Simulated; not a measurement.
# Cr2Te3: one candidate structure

Aim: relax Cr2Te3 from this start, structure listed in a database for this formula (P-31c, No. 163), and see where it ends.

Computed with an electronic-structure code (DFT PBE, scalar-relativistic, plane waves, PAW, unless a step's input says otherwise).

### Step 1. The starting structure

The structure is trigonal, space group P-31c (No. 163). The conventional cell has a = 6.896 Å, b = 6.896 Å, c = 12.502 Å, α = 90.00°, β = 90.00°, γ = 120.00°. Around Cr (site symmetry 32) lie 6 Te at 2.78 Å. Around Cr (site symmetry -3) lie 6 Te at 2.75 Å. Cr (site symmetry 3) has 6 Te at 2.73 to 2.78 Å as nearest neighbours. Te (site symmetry 1) is surrounded by 4 Cr at 2.73 to 2.78 Å.

Structure file:

```xyz
20
Lattice="6.8959 0.0000 0.0000 -3.4480 5.9720 0.0000 0.0000 0.0000 12.5021" Properties=species:S:1:pos:R:3 pbc="T T T"
Cr    0.0000    3.9814    3.1255
Cr    3.4480    1.9907    9.3766
Cr    0.0000    0.0000    0.0000
Cr    0.0000    0.0000    6.2511
Cr    0.0000    3.9814   12.3954
Cr    0.0000    3.9814    6.3578
Cr    3.4480    1.9907    0.1068
Cr    3.4480    1.9907    6.1443
Te   -1.1537    5.9254    4.7372
Te   -1.1067    2.0102    4.7372
Te    2.2604    4.0085    4.7372
Te   -2.2604    4.0085    1.5139
Te    1.1537    5.9254    1.5139
Te    1.1067    2.0102    1.5139
Te    4.6017    0.0467    7.7649
Te    4.5547    3.9618    7.7649
Te    1.1876    1.9636    7.7649
Te    5.7084    1.9636   10.9883
Te    2.2943    0.0467   10.9883
Te    2.3413    3.9618   10.9883
```

### Step 2. Quick check of gap, pressure and forces

input.yaml reads:

```yaml
crystal:
  lattice:
    - [6.8959265099, 0.0, 0.0]
    - [-3.447963255, 5.9720475402, 0.0]
    - [0.0, 0.0, 12.5021479616]
  atoms:
    - { symbol: Cr, position: [0.33333333, 0.66666667, 0.25], spin: 3.0 }
    - { symbol: Cr, position: [0.66666667, 0.33333333, 0.75], spin: 3.0 }
    - { symbol: Cr, position: [0.0, 0.0, 0.0], spin: 3.0 }
    - { symbol: Cr, position: [0.0, 0.0, 0.5], spin: 3.0 }
    - { symbol: Cr, position: [0.33333333, 0.66666667, 0.9914598], spin: 3.0 }
    - { symbol: Cr, position: [0.33333333, 0.66666667, 0.5085402], spin: 3.0 }
    - { symbol: Cr, position: [0.66666667, 0.33333333, 0.0085402], spin: 3.0 }
    - { symbol: Cr, position: [0.66666667, 0.33333333, 0.4914598], spin: 3.0 }
    - { symbol: Te, position: [0.32879062, 0.99218366, 0.37891251] }
    - { symbol: Te, position: [0.00781634, 0.33660696, 0.37891251] }
    - { symbol: Te, position: [0.66339304, 0.67120938, 0.37891251] }
    - { symbol: Te, position: [0.00781634, 0.67120938, 0.12108749] }
    - { symbol: Te, position: [0.66339304, 0.99218366, 0.12108749] }
    - { symbol: Te, position: [0.32879062, 0.33660696, 0.12108749] }
    - { symbol: Te, position: [0.67120938, 0.00781634, 0.62108749] }
    - { symbol: Te, position: [0.99218366, 0.66339304, 0.62108749] }
    - { symbol: Te, position: [0.33660696, 0.32879062, 0.62108749] }
    - { symbol: Te, position: [0.99218366, 0.32879062, 0.87891251] }
    - { symbol: Te, position: [0.33660696, 0.00781634, 0.87891251] }
    - { symbol: Te, position: [0.67120938, 0.66339304, 0.87891251] }
basis:
  ecutwfc: 420
kpoints:
  mp_grid: { grid: [3, 3, 2] }
hamiltonian:
  xc: pbe
scf:
  occupations: { method: gaussian, width: 0.1 }
  lower_state_search: "off"
output:
  forces: true
  stress: true
  eigenvalues: true
  populations: true
magnetization:
  spin_polarized: true
```

Run with:

```sh
> dft run input.yaml --threads 4 --pin off --max-ram 10240MiB --backend cpu --events-out ev --progress --plain --runs-dir out
```

The log of the run:

```text
[... 46 lines left out ...]
SCF 1 converged in 14 iterations: F = -110785.449870 eV  dr2 = 9.05e-8
SCF converged after 14 iterations
Magnetization: 24.3330 μB (164.1665 up, 139.8335 down)
Absolute magnetization: 29.6867 μB (∫|ρ↑−ρ↓|, with the PAW one-centre terms)
Spin contamination: 1.3865 ħ² per cell (⟨S²⟩ above its minimum at these occupations)
Per-site moments (μB) at R_I (Å): [(3.170361099794855, 1.1452122507984894), (3.1703610997948553, 1.1452122507984897), (3.0461852056996013, 1.1340067198965307), (3.046185205699604, 1.1340067198965307), (3.0634819829410382, 1.1267928723838405), (3.0634819829410396, 1.126792872383841), (3.063481982941039, 1.126792872383841), (3.0634819829410387, 1.1267928723838412), (-0.14500464875993255, 1.1267928723838414), (-0.14500464875993269, 1.1267928723838412), (-0.14500464875993316, 1.1267928723838412), (-0.14500464875993288, 1.126792872383841), (-0.14500464875993327, 1.126792872383841), (-0.14500464875993302, 1.1267928723838412), (-0.14500464875993277, 1.126792872383841), (-0.14500464875993319, 1.1267928723838412), (-0.14500464875993313, 1.126792872383841), (-0.14500464875993282, 1.1267928723838405), (-0.14500464875993263, 1.1267928723838405), (-0.14500464875993319, 1.1267928723838405)]
Free energy (F): -110785.449870 eV
Harris-Foulkes:  -110785.449870 eV  (|F-HF|=4.37e-8)
Internal energy: -110785.426013 eV  (E = F + TS)
E sigma→0 (E₀):  -110785.437942 eV
Entropy (-TS):   -0.023857 eV (-1.193 meV/atom)
Fermi energy:    10.204599 eV
--- Per-component energies (eV) ---
  E_band       = -4972.691276
  E_kinetic    = 4898.435851
  E_local      = -30199.340147  (includes V_loc(G=0)·N_el)
  E_nonlocal   = -3051.157947
  E_hartree    = 16281.027788
  E_xc         = -2595.748994
  E_vxc        = -2657.266993  (∫ρ·V_xc dr)
  E_paw        = -65543.671300  (= ΣΔE_a)
  E_vpaw       = -6525.440673  (= ΣTr[D̂ρ^β])
  E_aug_tail   = 0.000588  (compensation charges beyond the density's cutoff)
  E_ewald      = -30574.971853
  E_smearing   = -0.023857  (= −TS)
  E_closure    = -0.000000  (closes the sum)
  Σ components = -110785.449870   (vs F -110785.449870, Δ=0.00e0)
--- Forces (eV/Å), atoms counted from 1 ---
  atom   1  Cr     0.00000000     0.00000000     0.00000000
  atom   2  Cr    -0.00000000     0.00000000     0.00000000
  atom   3  Cr    -0.00000000     0.00000000    -0.00000000
  atom   4  Cr     0.00000000     0.00000000    -0.00000000
  atom   5  Cr    -0.00000000    -0.00000000     0.04821397
  atom   6  Cr    -0.00000000    -0.00000000    -0.04821397
  atom   7  Cr     0.00000000     0.00000000    -0.04821397
  atom   8  Cr     0.00000000    -0.00000000     0.04821397
  atom   9  Te    -0.00141382     0.00544026     0.02960923
  atom  10  Te    -0.00400449    -0.00394454     0.02960923
  atom  11  Te     0.00541831    -0.00149573     0.02960923
  atom  12  Te    -0.00541831    -0.00149573    -0.02960923
  atom  13  Te     0.00141382     0.00544026    -0.02960923
  atom  14  Te     0.00400449    -0.00394454    -0.02960923
  atom  15  Te     0.00141382    -0.00544026    -0.02960923
  atom  16  Te     0.00400449     0.00394454    -0.02960923
  atom  17  Te    -0.00541831     0.00149573    -0.02960923
  atom  18  Te     0.00541831     0.00149573     0.02960923
  atom  19  Te    -0.00141382    -0.00544026     0.02960923
  atom  20  Te    -0.00400449     0.00394454     0.02960923
  max |Σ_I F_I| component: 1.04e-17 eV/Å
--- Stress (GPa, compression-positive) ---
       -0.546722       0.000000      -0.000000
        0.000000      -0.546722      -0.000000
        0.000000       0.000000      -0.816966
  P = ⅓ Tr σ = -0.6368 GPa (-6.368 kbar)
--- Band table (eV; the first three rows and the last of 12) ---
  k-point 0 ↑: bands = ["-62.6169", "-62.6169", "-62.6018", "-62.6018", "-62.4742", "-62.4742", "-62.4740", "-62.4740", "-34.0082", "-34.0082", "-34.0082", "-34.0082", "-33.9733", "-33.9733", "-33.9733", "-33.9733", "-33.9667", "-33.9667", "-33.9660", "-33.9660", "-33.8482", "-33.8481", "-33.8463", "-33.8463", "-33.8461", "-33.8461", "-33.8461", "-33.8461", "-33.8440", "-33.8440", "-33.8440", "-33.8440", "-26.4274", "-26.4264", "-26.4264", "-26.4264", "-26.4250", "-26.4250", "-26.4242", "-26.4240", "-26.4240", "-26.4233", "-26.4231", "-26.4231", "-26.4180", "-26.4180", "-26.4166", "-26.4164", "-26.4164", "-26.4164", "-26.4164", "-26.4163", "-26.4152", "-26.4152", "-26.4152", "-26.4151", "-26.4149", "-26.4147", "-26.4143", "-26.4143", "-26.4142", "-26.4142", "-26.4135", "-26.4134", "-26.4129", "-26.4129", "-26.4125", "-26.4125", "-26.3932", "-26.3929", "-26.3929", "-26.3928", "-26.3928", "-26.3927", "-26.3926", "-26.3920", "-26.3917", "-26.3917", "-26.3917", "-26.3917", "-26.3906", "-26.3904", "-26.3904", "-26.3901", "-26.3901", "-26.3893", "-26.3888", "-26.3879", "-26.3879", "-26.3874", "-26.3873", "-26.3873", "-2.2449", "-1.7963", "-1.2406", "-0.4695", "-0.4093", "-0.4093", "-0.4039", "-0.4039", "-0.3860", "-0.3860", "-0.3769", "-0.3769", "4.5672", "5.0225", "5.4581", "5.7135", "5.7548", "5.7548", "5.8291", "5.8291", "5.8348", "6.1198", "6.1198", "6.3121", "6.3121", "6.6024", "6.6817", "7.0367", "7.0367", "7.0396", "7.2073", "7.2073", "7.3808", "7.4252", "7.4252", "7.5135", "7.5135", "7.6825", "7.7641", "7.7641", "7.8780", "7.9785", "7.9785", "8.3189", "8.5901", "8.5901", "8.7284", "8.7284", "8.7703", "8.7703", "8.7749", "8.7749", "8.8075", "8.8329", "8.8661", "8.8839", "8.9748", "8.9748", "9.2702", "9.2702", "9.2739", "9.2739", "9.3643", "9.3643", "9.4704", "9.4806", "9.6562", "9.6562", "9.7355", "9.8154", "9.8154", "10.4576", "10.4576", "10.6984", "10.6984", "10.9608", "10.9759", "10.9759", "11.2100", "11.2100", "12.1059", "12.1059", "12.1073", "12.1073", "12.3194", "12.3194", "12.6370", "12.6370", "13.0490", "13.3620", "14.1265", "14.8396", "14.8611", "15.1962", "15.1962", "15.6787", "15.6787", "15.6855", "16.0205", "16.3200", "16.3717", "16.4142", "16.4142", "16.6238", "16.6238"]
  k-point 1 ↑: bands = ["-62.6169", "-62.6169", "-62.6018", "-62.6018", "-62.4742", "-62.4742", "-62.4740", "-62.4740", "-34.0082", "-34.0082", "-34.0082", "-34.0082", "-33.9733", "-33.9733", "-33.9733", "-33.9733", "-33.9667", "-33.9667", "-33.9660", "-33.9660", "-33.8482", "-33.8482", "-33.8463", "-33.8463", "-33.8461", "-33.8461", "-33.8461", "-33.8461", "-33.8440", "-33.8440", "-33.8440", "-33.8440", "-26.4269", "-26.4269", "-26.4259", "-26.4259", "-26.4259", "-26.4259", "-26.4238", "-26.4238", "-26.4234", "-26.4234", "-26.4234", "-26.4234", "-26.4175", "-26.4175", "-26.4175", "-26.4175", "-26.4161", "-26.4161", "-26.4159", "-26.4159", "-26.4155", "-26.4155", "-26.4155", "-26.4155", "-26.4142", "-26.4142", "-26.4142", "-26.4142", "-26.4140", "-26.4140", "-26.4138", "-26.4138", "-26.4127", "-26.4127", "-26.4127", "-26.4127", "-26.3930", "-26.3930", "-26.3928", "-26.3928", "-26.3928", "-26.3928", "-26.3922", "-26.3922", "-26.3918", "-26.3918", "-26.3918", "-26.3918", "-26.3902", "-26.3902", "-26.3902", "-26.3902", "-26.3902", "-26.3902", "-26.3879", "-26.3879", "-26.3876", "-26.3876", "-26.3876", "-26.3876", "-2.0832", "-2.0832", "-0.8030", "-0.8030", "-0.4039", "-0.4039", "-0.4039", "-0.4039", "-0.3842", "-0.3842", "-0.3842", "-0.3842", "4.9969", "4.9969", "5.5076", "5.5076", "5.7696", "5.7696", "5.9102", "5.9102", "5.9102", "5.9102", "6.0414", "6.0414", "6.0414", "6.0414", "7.1201", "7.1201", "7.1201", "7.1201", "7.1756", "7.1756", "7.4951", "7.4951", "7.6024", "7.6024", "7.6024", "7.6024", "7.7966", "7.7966", "7.7966", "7.7966", "8.1618", "8.1618", "8.6403", "8.6403", "8.6403", "8.6403", "8.7802", "8.7802", "8.7802", "8.7802", "8.8158", "8.8158", "8.9000", "8.9000", "9.1487", "9.1487", "9.1487", "9.1487", "9.3182", "9.3182", "9.3182", "9.3182", "9.6282", "9.6282", "9.6554", "9.6554", "9.6554", "9.6554", "10.0415", "10.0415", "10.7383", "10.7383", "10.7383", "10.7383", "11.3070", "11.3070", "11.3070", "11.3070", "11.6672", "11.6672", "11.6672", "11.6672", "12.4170", "12.4170", "12.4170", "12.4170", "13.7112", "13.7112", "14.3953", "14.3953", "14.6484", "14.6484", "15.6497", "15.6497", "16.2739", "16.2739", "16.2739", "16.2739", "16.6448", "16.6448", "16.6448", "16.6448", "17.1492"]
  k-point 2 ↑: bands = ["-62.6169", "-62.6169", "-62.6018", "-62.6018", "-62.4741", "-62.4741", "-62.4740", "-62.4740", "-34.0082", "-34.0082", "-34.0082", "-34.0082", "-33.9734", "-33.9733", "-33.9733", "-33.9733", "-33.9667", "-33.9667", "-33.9660", "-33.9660", "-33.8482", "-33.8482", "-33.8463", "-33.8463", "-33.8461", "-33.8461", "-33.8457", "-33.8456", "-33.8444", "-33.8444", "-33.8440", "-33.8440", "-26.4271", "-26.4263", "-26.4259", "-26.4258", "-26.4251", "-26.4250", "-26.4245", "-26.4240", "-26.4238", "-26.4235", "-26.4235", "-26.4232", "-26.4179", "-26.4178", "-26.4174", "-26.4172", "-26.4168", "-26.4166", "-26.4163", "-26.4160", "-26.4160", "-26.4158", "-26.4155", "-26.4151", "-26.4149", "-26.4147", "-26.4143", "-26.4141", "-26.4136", "-26.4136", "-26.4133", "-26.4133", "-26.4130", "-26.4128", "-26.4125", "-26.4120", "-26.3935", "-26.3932", "-26.3931", "-26.3929", "-26.3927", "-26.3925", "-26.3923", "-26.3919", "-26.3918", "-26.3916", "-26.3914", "-26.3912", "-26.3912", "-26.3906", "-26.3904", "-26.3904", "-26.3900", "-26.3897", "-26.3882", "-26.3879", "-26.3875", "-26.3875", "-26.3873", "-26.3872", "-1.9050", "-1.4853", "-1.1330", "-0.9365", "-0.7819", "-0.6472", "-0.5490", "-0.5065", "-0.4810", "-0.3629", "-0.3609", "-0.2443", "4.8446", "4.9809", "5.0371", "5.5547", "5.6415", "5.6839", "5.8543", "6.2054", "6.3146", "6.4083", "6.4341", "6.6186", "6.8097", "6.8629", "6.9593", "6.9840", "7.1304", "7.1590", "7.2534", "7.3261", "7.4898", "7.5242", "7.5619", "7.5853", "7.6144", "7.7069", "7.7359", "7.8042", "7.9233", "7.9969", "8.0662", "8.1809", "8.2228", "8.2459", "8.3245", "8.5748", "8.6075", "8.7279", "8.7709", "8.8010", "8.8345", "8.8763", "8.9565", "8.9911", "9.0215", "9.0572", "9.0615", "9.1491", "9.1550", "9.1788", "9.2574", "9.3967", "9.4792", "9.4822", "9.5520", "9.6282", "9.7948", "9.9189", "10.0483", "10.1430", "10.1510", "10.5826", "10.6555", "10.8478", "11.1270", "11.1540", "11.4221", "11.5359", "11.6294", "11.6381", "11.7507", "11.7997", "11.8986", "12.0274", "12.1006", "12.1124", "13.9337", "14.2415", "14.3116", "14.7680", "15.1153", "15.4688", "15.6249", "15.6539", "15.7367", "15.8179", "15.9991", "16.0670", "16.1274", "16.2276", "16.4594", "16.5610", "16.7422"]
  k-point 5 ↓: bands = ["-59.4760", "-59.4760", "-59.3568", "-59.3568", "-59.3256", "-59.3256", "-59.3256", "-59.3256", "-30.9158", "-30.9158", "-30.8780", "-30.8780", "-30.8780", "-30.8780", "-30.8073", "-30.8073", "-30.8073", "-30.8073", "-30.7638", "-30.7638", "-30.7556", "-30.7556", "-30.7376", "-30.7376", "-30.7365", "-30.7365", "-30.7365", "-30.7365", "-30.7354", "-30.7354", "-30.7207", "-30.7207", "-26.4609", "-26.4609", "-26.4596", "-26.4589", "-26.4589", "-26.4583", "-26.4580", "-26.4580", "-26.4575", "-26.4570", "-26.4570", "-26.4567", "-26.4510", "-26.4510", "-26.4510", "-26.4509", "-26.4502", "-26.4502", "-26.4498", "-26.4492", "-26.4492", "-26.4490", "-26.4490", "-26.4489", "-26.4481", "-26.4481", "-26.4479", "-26.4477", "-26.4475", "-26.4475", "-26.4468", "-26.4468", "-26.4464", "-26.4462", "-26.4453", "-26.4453", "-26.4247", "-26.4247", "-26.4246", "-26.4243", "-26.4236", "-26.4236", "-26.4232", "-26.4232", "-26.4229", "-26.4224", "-26.4224", "-26.4223", "-26.4220", "-26.4219", "-26.4219", "-26.4219", "-26.4212", "-26.4212", "-26.4197", "-26.4195", "-26.4195", "-26.4189", "-26.4189", "-26.4189", "-1.3731", "-1.3731", "-1.2397", "-1.2211", "-1.2132", "-1.2132", "-0.5690", "-0.5690", "-0.5509", "-0.5451", "-0.5451", "-0.5216", "5.5655", "5.5655", "5.6647", "5.7564", "5.7564", "6.0476", "6.2465", "6.3801", "6.3801", "6.5258", "6.5258", "6.7337", "7.1401", "7.1401", "7.4478", "7.5382", "7.6153", "7.6153", "7.9304", "8.0949", "8.0949", "8.1352", "8.2005", "8.2005", "8.5281", "8.5734", "8.6286", "8.6286", "8.6599", "8.6599", "8.8429", "8.9387", "8.9387", "9.2165", "9.4596", "9.4596", "10.7950", "10.7950", "11.0731", "11.1367", "11.1367", "11.1680", "11.5748", "11.6947", "11.6947", "11.8971", "11.9755", "11.9755", "11.9859", "11.9859", "12.0105", "12.0576", "12.0964", "12.0964", "12.1361", "12.3181", "12.3181", "12.3468", "12.3469", "12.3885", "12.3885", "12.5762", "12.5762", "12.6563", "12.8874", "12.8874", "12.9048", "13.0884", "13.0884", "13.3198", "13.3568", "13.3568", "13.4905", "13.5204", "13.5204", "13.5743", "14.4898", "14.4898", "14.7658", "14.8484", "14.8484", "14.8658", "15.3052", "15.3052", "15.4538", "15.8911", "15.8911", "16.0238", "16.7937", "16.7937", "16.8416", "17.4462", "17.4462"]
--- Löwdin populations: 20 sites ---
  site symbol       q [e]    m [muB]
     0     Cr     13.5656     3.4767
     1     Cr     13.5656     3.4767
     2     Cr     13.5561     3.3554
     3     Cr     13.5561     3.3554
     4     Cr     13.5591     3.3882
     5     Cr     13.5591     3.3882
     6     Cr     13.5591     3.3882
     7     Cr     13.5591     3.3882
     8     Te     16.1881    -0.2643
     9     Te     16.1881    -0.2643
    10     Te     16.1881    -0.2643
    11     Te     16.1881    -0.2643
    12     Te     16.1881    -0.2643
    13     Te     16.1881    -0.2643
    14     Te     16.1881    -0.2643
    15     Te     16.1881    -0.2643
    16     Te     16.1881    -0.2643
    17     Te     16.1881    -0.2643
    18     Te     16.1881    -0.2643
    19     Te     16.1881    -0.2643
  spilling = 0.004155 (of n_electrons = 304.000000)
```

Wall time 64 s (4 threads of Intel Xeon Platinum 8259CL at 2.50GHz (Skylake/Cascade Lake), shared host); peak memory 2.5 GiB.

Site by site:

```
atom  moment in the atom's sphere (μB)  Löwdin electrons
 Cr1                              3.17             13.57
 Cr2                              3.17             13.57
 Cr3                              3.05             13.56
 Cr4                              3.05             13.56
 Cr5                              3.06             13.56
 Cr6                              3.06             13.56
 Cr7                              3.06             13.56
 Cr8                              3.06             13.56
 Te9                             -0.15             16.19
Te10                             -0.15             16.19
Te11                             -0.15             16.19
Te12                             -0.15             16.19
Te13                             -0.15             16.19
Te14                             -0.15             16.19
Te15                             -0.15             16.19
Te16                             -0.15             16.19
Te17                             -0.15             16.19
Te18                             -0.15             16.19
Te19                             -0.15             16.19
Te20                             -0.15             16.19
```

The Löwdin counts miss 1.26 of the 304 electrons, which the atomic orbitals do not span, so they are no charges.

From the probe: pressure -0.6 GPa, largest force 0.05 eV/Å, gap on this mesh none (metal). The gap decides the next run's mesh: 6×6×4 points.

[end of part 1 of 2]
